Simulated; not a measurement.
Geometry optimisation, DFT PBEsol, scalar-relativistic, plane waves, PAW.

Input file:

```yaml
crystal:
  lattice:
    - [5.6991, 0.0, 0.0]
    - [-2.84955, 4.935565, 0.0]
    - [0.0, 0.0, 16.197315]
  atoms:
    - { symbol: W, position: [0.0, 0.0, 0.0617386] }
    - { symbol: C, position: [0.3333333, 0.1666667, 0.1481175] }
    - { symbol: W, position: [0.0, 0.0, 0.2344963] }
    - { symbol: C, position: [0.3333333, 0.1666667, 0.3208751] }
    - { symbol: W, position: [0.0, 0.5, 0.0617386] }
    - { symbol: C, position: [0.3333333, 0.6666667, 0.1481175] }
    - { symbol: W, position: [0.0, 0.5, 0.2344963] }
    - { symbol: C, position: [0.3333333, 0.6666667, 0.3208751] }
    - { symbol: W, position: [0.5, 0.0, 0.0617386] }
    - { symbol: C, position: [0.8333333, 0.1666667, 0.1481175] }
    - { symbol: W, position: [0.5, 0.0, 0.2344963] }
    - { symbol: C, position: [0.8333333, 0.1666667, 0.3208751] }
    - { symbol: W, position: [0.5, 0.5, 0.0617386] }
    - { symbol: C, position: [0.8333333, 0.6666667, 0.1481175] }
    - { symbol: W, position: [0.5, 0.5, 0.2344963] }
    - { symbol: C, position: [0.8333333, 0.6666667, 0.3208751] }
    - { symbol: Si, position: [0.1466774, 0.2944725, 0.4610218] }
    - { symbol: H, position: [-0.1320414, 0.1964274, 0.4305945] }
    - { symbol: H, position: [0.2446082, 0.1139329, 0.4305945] }
    - { symbol: H, position: [0.3271699, 0.5729532, 0.4305945] }
    - { symbol: H, position: [0.1466774, 0.2944725, 0.5523949] }
basis:
  ecutwfc: 420.0
kpoints:
  mp_grid: { grid: [2, 2, 1] }
hamiltonian:
  xc: pbesol
  pseudopotentials: { kind: paw, paw: { folder: soft_1 } }
scf:
  occupations: { method: fermi_dirac, width: 0.05 }
  lower_state_search: "off"
relax:
  f_tol: 0.08
  max_steps: 25
  adjacent_minimum: "off"
  constraints: [{ sites: [0, 4, 8, 12] }]
```

Launched with:

```bash
$ dft run input.yaml --threads 1 --pin off --max-ram 3072MiB --backend cpu --events-out ev --progress --plain --runs-dir out
```

Task: Where does it end, and by what steps?

Result: The run ended unconverged. Limits of this set-up: coarse k mesh, thin slab, slab without dipole correction, no dispersion correction for a molecule that may bind weakly, PAW files made for another functional. After 24 steps the energy has fallen by 5.884 eV; H21 moved furthest, 3.00 Å. Parted: Si17–H18 (1.48 → 2.38 Å). Joined: W3–Si17 (3.95 → 2.70 Å), C4–Si17 (2.75 → 2.08 Å), C12–H18 (1.79 → 1.10 Å), C16–Si17 (3.84 → 2.11 Å).

```json
{"step": "0", "energy less start (eV)": "0.0000", "largest force component (eV/Å)": "5.445", "accepted": "yes"}
{"step": "1", "energy less start (eV)": "-2.5702", "largest force component (eV/Å)": "1.334", "accepted": "yes"}
{"step": "2", "energy less start (eV)": "-2.7862", "largest force component (eV/Å)": "0.267", "accepted": "yes"}
{"step": "3", "energy less start (eV)": "-2.8673", "largest force component (eV/Å)": "0.300", "accepted": "yes"}
{"step": "4", "energy less start (eV)": "-2.9834", "largest force component (eV/Å)": "0.574", "accepted": "yes"}
{"step": "5", "energy less start (eV)": "-3.1411", "largest force component (eV/Å)": "0.560", "accepted": "yes"}
{"step": "6", "energy less start (eV)": "-3.2212", "largest force component (eV/Å)": "1.264", "accepted": "yes"}
{"step": "7", "energy less start (eV)": "-3.3321", "largest force component (eV/Å)": "0.522", "accepted": "yes"}
{"step": "8", "energy less start (eV)": "-3.4768", "largest force component (eV/Å)": "0.680", "accepted": "yes"}
{"step": "9", "energy less start (eV)": "-3.6918", "largest force component (eV/Å)": "0.891", "accepted": "yes"}
{"step": "10", "energy less start (eV)": "-4.0060", "largest force component (eV/Å)": "1.048", "accepted": "yes"}
{"step": "11", "energy less start (eV)": "-4.3583", "largest force component (eV/Å)": "1.016", "accepted": "yes"}
{"step": "12", "energy less start (eV)": "-4.7722", "largest force component (eV/Å)": "0.678", "accepted": "yes"}
{"step": "13", "energy less start (eV)": "-4.9924", "largest force component (eV/Å)": "0.693", "accepted": "yes"}
{"step": "14", "energy less start (eV)": "-5.0112", "largest force component (eV/Å)": "1.452", "accepted": "yes"}
{"step": "15", "energy less start (eV)": "-5.2080", "largest force component (eV/Å)": "0.181", "accepted": "yes"}
{"step": "16", "energy less start (eV)": "-5.2766", "largest force component (eV/Å)": "0.201", "accepted": "yes"}
{"step": "17", "energy less start (eV)": "-5.3633", "largest force component (eV/Å)": "0.204", "accepted": "yes"}
{"step": "18", "energy less start (eV)": "-5.4597", "largest force component (eV/Å)": "0.280", "accepted": "yes"}
{"step": "19", "energy less start (eV)": "-5.5687", "largest force component (eV/Å)": "0.365", "accepted": "yes"}
{"step": "20", "energy less start (eV)": "-5.7119", "largest force component (eV/Å)": "0.502", "accepted": "yes"}
{"step": "21", "energy less start (eV)": "-5.8198", "largest force component (eV/Å)": "0.756", "accepted": "yes"}
{"step": "22", "energy less start (eV)": "-5.8769", "largest force component (eV/Å)": "0.216", "accepted": "yes"}
{"step": "23", "energy less start (eV)": "-5.8826", "largest force component (eV/Å)": "0.155", "accepted": "yes"}
{"step": "24", "energy less start (eV)": "-5.8844", "largest force component (eV/Å)": "0.373", "accepted": "yes"}
```

```xyz
21
Lattice="5.6991 0.0000 0.0000 -2.8495 4.9356 0.0000 0.0000 0.0000 16.1973" Properties=species:S:1:pos:R:3
W 0.000 0.000 1.000
C 1.427 0.822 2.308
W -0.007 0.006 3.858
C 1.438 0.807 5.037
W -1.425 2.468 1.000
C 0.006 3.287 2.302
W -1.425 2.483 3.848
C 0.004 3.288 4.991
W 2.850 0.000 1.000
C 4.276 0.822 2.332
W 2.840 -0.005 3.850
C 4.252 0.838 5.102
W 1.425 2.468 1.000
C 2.852 3.290 2.301
W 1.430 2.466 3.880
C 2.871 3.283 5.025
Si 0.395 -0.211 6.518
H -1.649 0.958 6.174
H 1.645 -0.925 6.965
H 0.298 1.161 7.175
H -0.827 -0.831 7.188
```

Run time: 2.9 min on 1 thread of Intel(R) Xeon(R) Platinum 8488C (Sapphire Rapids) (shared host), peak memory 0.77 GiB.
